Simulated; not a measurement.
# AlBO₃: energy over two strains, part 2 of 2

A grid of calculations on AlBO3 (R-3c, No. 167; 10 atoms in the cell), to see where the energy is lowest and how it rises around there.

DFT PBE, scalar-relativistic, plane waves, PAW.

## (9) Point (−22.0 %, −11.00 %)

The input, input.yaml:

```yaml
crystal:
  lattice:
    - [1.8617362197, 1.195800669, 4.6404094437]
    - [-2.1478520093, 1.6913677535, 4.6404094437]
    - [0.2861157896, -2.8871684227, 4.6404094436]
  atoms:
    - { symbol: Al, position: [0.5, 0.5, 0.5] }
    - { symbol: Al, position: [0.0, 0.0, 0.0] }
    - { symbol: B, position: [0.75, 0.75, 0.75] }
    - { symbol: B, position: [0.25, 0.25, 0.25] }
    - { symbol: O, position: [0.4422870124, 0.0577129876, 0.75] }
    - { symbol: O, position: [0.75, 0.4422870124, 0.0577129876] }
    - { symbol: O, position: [0.0577129876, 0.75, 0.4422870124] }
    - { symbol: O, position: [0.5577129876, 0.9422870124, 0.25] }
    - { symbol: O, position: [0.25, 0.5577129876, 0.9422870124] }
    - { symbol: O, position: [0.9422870124, 0.25, 0.5577129876] }
basis:
  ecutwfc: 520.0
kpoints:
  mp_grid: { grid: [6, 6, 6] }
hamiltonian:
  xc: pbe
scf:
  occupations: { method: gaussian, width: 0.05 }
output:
  forces: true
  stress: true
  eigenvalues: true
  write_density: true
  write_potential: true
  elf: true
  volumetric_format: npy
```

Run with:

```console
> dft run input.yaml --threads 2 --pin off --max-ram 4096MiB --backend cpu --events-out ev --progress --plain --runs-dir out
```

The log of the run, shortened:

```text
[...]
SCF converged after 7 iterations
Free energy (F): -4797.297397 eV
[...]
E sigma→0 (E₀):  -4797.297397 eV
Fermi energy:    10.295221 eV
[...]
--- Forces (eV/Å), atoms counted from 1 ---
  atom   1  Al     0.00000000     0.00000000     0.00000000
  atom   2  Al     0.00000000     0.00000000     0.00000000
  atom   3  B      4.93022744    -1.97889750    -0.00999216
  atom   4  B     -4.93022744     1.97889750     0.00999216
  atom   5  O     -6.01365528    -2.06691934    -0.61662544
  atom   6  O     -1.27238945     1.96280284     0.19131255
  atom   7  O      3.06637465     0.39528617     0.34056586
  atom   8  O      6.01365528     2.06691934     0.61662544
[...]
--- Stress (GPa, compression-positive) ---
       84.625038      60.176400       6.255420
       60.176501     -18.972639       5.540979
        6.255391       5.540946       5.602975
  P = ⅓ Tr σ = 23.7518 GPa (237.518 kbar)
--- Band table (eV; the first three rows and the last of 112) ---
[...]
```

Run time: 13 s. Hardware: 2 threads of Arm Neoverse V2, shared host; peak memory 0.58 GiB.

Density in a lattice plane of the grid's cell (edges 5.14 and 5.47 Å, at 0.250 of the third edge), which holds B and O.

Values in e/Å³, 12 rows by 12 columns:
```
0.42 0.29 0.23 0.18 0.12 0.14 0.16 0.13 0.10 0.12 0.21 0.38
0.18 0.23 0.39 0.54 0.36 0.16 0.11 0.12 0.14 0.19 0.19 0.17
0.16 0.13 0.29 0.77 0.96 0.46 0.16 0.12 0.23 0.56 0.71 0.40
0.76 0.16 0.12 0.36 0.82 0.78 0.34 0.16 0.26 1.02 3.09 2.83
4.29 0.73 0.13 0.11 0.27 0.46 0.38 0.20 0.19 0.67 3.48 7.10
6.32 2.50 0.43 0.10 0.07 0.13 0.19 0.16 0.13 0.24 0.95 4.11
2.13 2.46 1.05 0.30 0.10 0.06 0.08 0.10 0.11 0.12 0.23 0.72
0.41 0.97 1.02 0.59 0.30 0.11 0.06 0.09 0.13 0.14 0.12 0.16
0.11 0.27 0.48 0.30 0.54 0.30 0.11 0.12 0.23 0.32 0.25 0.13
0.13 0.10 0.23 0.45 0.62 0.51 0.22 0.14 0.28 0.62 0.74 0.39
0.35 0.11 0.09 0.22 0.43 0.46 0.27 0.15 0.20 0.55 1.13 0.98
0.61 0.22 0.10 0.09 0.17 0.27 0.24 0.14 0.12 0.24 0.62 0.96
```
Columns run along the first of these edges and rows up along the second, over one cell in 12 and 12 even steps from the bottom left corner. Atoms in the plane (fractional): B at (0.25, 0.25), O at (0.94, 0.56).

ELF in the same plane.

Ten even steps from '0' (0.00) to '9' (0.86):
```
5210000011211000025787
3111232100111000001244
1111356421000000111111
0012578763100001355421
1002478987410013678874
5201368999741014799998
9620136899973114899889
9862002578986213799756
6885100246776312589853
5897410002343211268985
8999631000011110125788
8999742100000000012467
6898522221000011111124
3564100232100112332111
0232000034210134554310
0012100023321135677642
2001221123321125888875
5200123333321114799998
6310012333221112589998
7310000122211001268999
```
Columns run along the first of these edges and rows up along the second, over one cell in 22 and 20 even steps from the bottom left corner. Atoms in the plane (fractional): B at (0.25, 0.25), O at (0.94, 0.56).

Both are smooth fields of the valence electrons: close to the nuclei they are not physical.

Outside the cores ELF peaks at 0.87 on the O–Al line, 0.7 Å from O; 0.87 on the B–O line, 0.7 Å from B.

Energy on the map's scale: 619 meV/atom.

## (10) Grid point (−22.0 %, −2.75 %)

input.yaml, as its differences from that of step 9:

```diff
@@ -2,5 +2,5 @@
   lattice:
-    - [1.8617362197, 1.195800669, 4.6404094437]
-    - [-2.1478520093, 1.6913677535, 4.6404094437]
-    - [0.2861157896, -2.8871684227, 4.6404094436]
+    - [2.0475738764, 1.0885072479, 4.6404094437]
+    - [-2.333689666, 1.5840743324, 4.6404094437]
+    - [0.2861157896, -2.6725815805, 4.6404094436]
   atoms:
```

Run with:

```console
> dft run input.yaml --threads 2 --pin off --max-ram 4096MiB --backend cpu --events-out ev --progress --plain --runs-dir out
```

The log of the run, shortened:

```text
Warning: RAYON_NUM_THREADS=2 ignored (pool sized by the plan → 2); use --threads N
[...]
[... 5 set-up lines as earlier in the session ...]
[...]
Crystal: 10 atoms, lattice volume = 80.517 Å³
Basis set: ecut = 520 eV, 2159 PW (Γ), exchange–correlation on 80×90×80 points (8 copies of the dense FFT grid, shifted against one another)
Bands: 34, of which v1, the nominal top of the filled ones, is band 24 counted from 1 (23 counted from 0)
[... 2 set-up lines as earlier in the session ...]
k-points: 112 of 216
[...]
SCF iter   6: F=-4800.328562 eV  HF=-4800.328562 eV  |F-HF|=1.68e-8  |Δ(HF+E_count)|=   3.95e-8  Δρ=1.21e-5  dr2=9.01e-8  ethr=2.08e-10  ⟨swp⟩=12.9  Hψ=29082  notcnv=0
[...]
SCF converged after 6 iterations
Free energy (F): -4800.328562 eV
[...]
E sigma→0 (E₀):  -4800.328562 eV
Fermi energy:    10.206982 eV
[...]
--- Forces (eV/Å), atoms counted from 1 ---
  atom   1  Al     0.00000000     0.00000000     0.00000000
  atom   2  Al     0.00000000     0.00000000     0.00000000
  atom   3  B     -0.29948571    -3.77075564     0.00515684
  atom   4  B      0.29948571     3.77075564    -0.00515684
  atom   5  O     -1.13111473    -1.66967491    -0.27829888
  atom   6  O     -1.04910727     1.67716074    -0.08579519
  atom   7  O      3.16334520     2.67540013     0.39739612
  atom   8  O      1.13111473     1.66967491     0.27829888
[...]
--- Stress (GPa, compression-positive) ---
       33.348221      52.863913       5.520844
       52.863861       0.669163       1.667574
        5.520813       1.667552       2.951479
  P = ⅓ Tr σ = 12.3230 GPa (123.230 kbar)
--- Band table (eV; the first three rows and the last of 112) ---
[...]
```

Run time: 11 s. Hardware: 2 threads of Arm Neoverse V2, shared host; peak memory 0.58 GiB.

Energy on the map's scale: 315 meV/atom.

## (11) The run at (−22.0 %, 2.75 %)

input.yaml, as its differences from that of step 10:

```diff
@@ -2,5 +2,5 @@
   lattice:
-    - [2.0475738764, 1.0885072479, 4.6404094437]
-    - [-2.333689666, 1.5840743324, 4.6404094437]
-    - [0.2861157896, -2.6725815805, 4.6404094436]
+    - [2.1714656475, 1.0169783005, 4.6404094437]
+    - [-2.4575814372, 1.512545385, 4.6404094437]
+    - [0.2861157896, -2.5295236857, 4.6404094436]
   atoms:
@@ -28,5 +28 @@
   eigenvalues: true
-  write_density: true
-  write_potential: true
-  elf: true
-  volumetric_format: npy
```

Run with:

```console
> dft run input.yaml --threads 2 --pin off --max-ram 4096MiB --backend cpu --events-out ev --progress --plain --runs-dir out
```

The log of the run, shortened:

```text
[...]
SCF converged after 7 iterations
Free energy (F): -4800.530532 eV
[...]
E sigma→0 (E₀):  -4800.530532 eV
Fermi energy:    10.174449 eV
[...]
--- Forces (eV/Å), atoms counted from 1 ---
  atom   1  Al     0.00000000     0.00000000     0.00000000
  atom   2  Al     0.00000000     0.00000000     0.00000000
  atom   3  B     -2.64841551    -5.57390332     0.00534482
  atom   4  B      2.64841551     5.57390332    -0.00534482
  atom   5  O      0.59685443    -1.14880910     0.00114867
  atom   6  O     -1.17076729     1.22399092    -0.15999850
  atom   7  O      3.50927304     4.98431976     0.19263605
  atom   8  O     -0.59685443     1.14880910    -0.00114867
[...]
--- Stress (GPa, compression-positive) ---
        8.027127      49.078841       5.132299
       49.078701      26.840401      -0.989417
        5.132307      -0.989418       3.591248
  P = ⅓ Tr σ = 12.8196 GPa (128.196 kbar)
--- Band table (eV; the first three rows and the last of 112) ---
[...]
```

It took 9.5 s on 2 threads of Arm Neoverse V2, shared host; peak memory 0.58 GiB.

On the map this point reads 295 meV/atom.

## (12) The run at (−22.0 %, 8.25 %)

input.yaml, as its differences from that of step 11:

```diff
@@ -2,5 +2,5 @@
   lattice:
-    - [2.1714656475, 1.0169783005, 4.6404094437]
-    - [-2.4575814372, 1.512545385, 4.6404094437]
-    - [0.2861157896, -2.5295236857, 4.6404094436]
+    - [2.2953574186, 0.9454493531, 4.6404094437]
+    - [-2.5814732083, 1.4410164376, 4.6404094437]
+    - [0.2861157896, -2.3864657909, 4.6404094436]
   atoms:
```

Run with:

```console
> dft run input.yaml --threads 2 --pin off --max-ram 4096MiB --backend cpu --events-out ev --progress --plain --runs-dir out
```

The log of the run, shortened:

```text
[...]
SCF converged after 6 iterations
Free energy (F): -4799.173981 eV
[...]
E sigma→0 (E₀):  -4799.173981 eV
Fermi energy:    10.187763 eV
[...]
--- Forces (eV/Å), atoms counted from 1 ---
  atom   1  Al     0.00000000     0.00000000     0.00000000
  atom   2  Al     0.00000000     0.00000000     0.00000000
  atom   3  B     -4.67988388    -7.64841718    -0.00425092
  atom   4  B      4.67988388     7.64841718     0.00425092
  atom   5  O      1.62366723    -0.51800331     0.30153423
  atom   6  O     -1.39278278     0.48133547    -0.21798578
  atom   7  O      4.19999676     7.81810764    -0.11292876
  atom   8  O     -1.62366723     0.51800331    -0.30153423
[...]
--- Stress (GPa, compression-positive) ---
      -10.767787      46.253911       4.827083
       46.253836      63.166602      -3.876275
        4.827118      -3.876273       5.809135
  P = ⅓ Tr σ = 19.4027 GPa (194.027 kbar)
--- Band table (eV; the first three rows and the last of 112) ---
[...]
```

It took 9 s on 2 threads of Arm Neoverse V2, shared host; peak memory 0.58 GiB.

That is 431 meV/atom from the zero.

## (13) All points together

45 points were computed, 36 more follow by symmetry. Energies in meV/atom, from the relaxed crystal:

```
strain +e along x and -e along y (%) ↓, engineering shear strain xy (%) →  −22.0  −16.5  −11.0  −5.5  0.0  5.5  11.0  16.5  22.0
                                                                    11.00    563    446    364   317  301  317   364   446   563
                                                                     8.25    431    312    230   181  165  181   230   312   431
                                                                     5.50    343    222    138    88   72   88   138   222   343
                                                                     2.75    295    172     86    35   18   35    86   172   295
                                                                     0.00    287    159     70    17    0   17    70   159   287
                                                                    −2.75    315    183     90    35   17   35    90   183   315
                                                                    −5.50    381    242    145    87   68   87   145   242   381
                                                                    −8.25    482    336    234   174  154  174   234   336   482
                                                                   −11.00    619    465    357   294  273  294   357   465   619
```

On the same grid, band gap on the k-mesh (eV):

```tsv
strain +e along x and -e along y (%) ↓, engineering shear strain xy (%) →	−22.0	−16.5	−11.0	−5.5	0.0	5.5	11.0	16.5	22.0
11.00	4.60	4.56	4.52	4.49	4.48	4.49	4.52	4.56	4.60
8.25	5.01	5.07	5.10	5.11	5.11	5.11	5.10	5.07	5.01
5.50	5.17	5.37	5.50	5.52	5.51	5.52	5.50	5.37	5.17
2.75	5.09	5.43	5.62	5.69	5.72	5.69	5.62	5.43	5.09
0.00	4.85	5.30	5.58	5.73	5.87	5.73	5.58	5.30	4.85
−2.75	4.52	5.06	5.45	5.65	5.75	5.65	5.45	5.06	4.52
−5.50	4.13	4.75	5.25	5.55	5.65	5.55	5.25	4.75	4.13
−8.25	3.73	4.42	4.98	5.37	5.52	5.37	4.98	4.42	3.73
−11.00	3.33	4.09	4.70	5.12	5.29	5.12	4.70	4.09	3.33
```

## (14) What came out

This closing draws on all 2 parts.

```
                                               quantity                                                                             value
                                           lowest point                                                       (0.0 %, 0.00 %), 0 meV/atom
                                 highest computed point                                (−22.0 %, −11.00 %), 619 meV/atom above the lowest
                            band gap on the k-mesh (eV)  3.33 at (−22.0 %, −11.00 %) to 5.87 at (0.0 %, 0.00 %); 5.87 at the lowest point
                                    time for all points                                                 6.8 min on 2 threads, shared host
step 3, run with dr2_threshold 1.0e-08 (against step 2)                                                                      0.0 meV/atom
```

**Reading.** The lowest computed point is at (0.0 %, 0.00 %), which is the relaxed crystal itself. The grid shows no other well, apart from its symmetry copies. The highest computed point, (−22.0 %, −11.00 %), lies 619 meV/atom above the lowest. Round the minimum the two coordinates are nearly uncoupled. The curvatures of the interpolated surface at the minimum, over the volume, give stiffnesses of about 230 and 900 GPa for the two patterns (per unit amplitude as drawn, so not the usual moduli), with the ions clamped; on a grid this wide they are rough. A rigid map gives upper bounds: relaxing the other coordinates can only lower a point.

These are semilocal Kohn-Sham gaps, which aren't the measured quantity. Such gaps usually fall short of the measured ones.
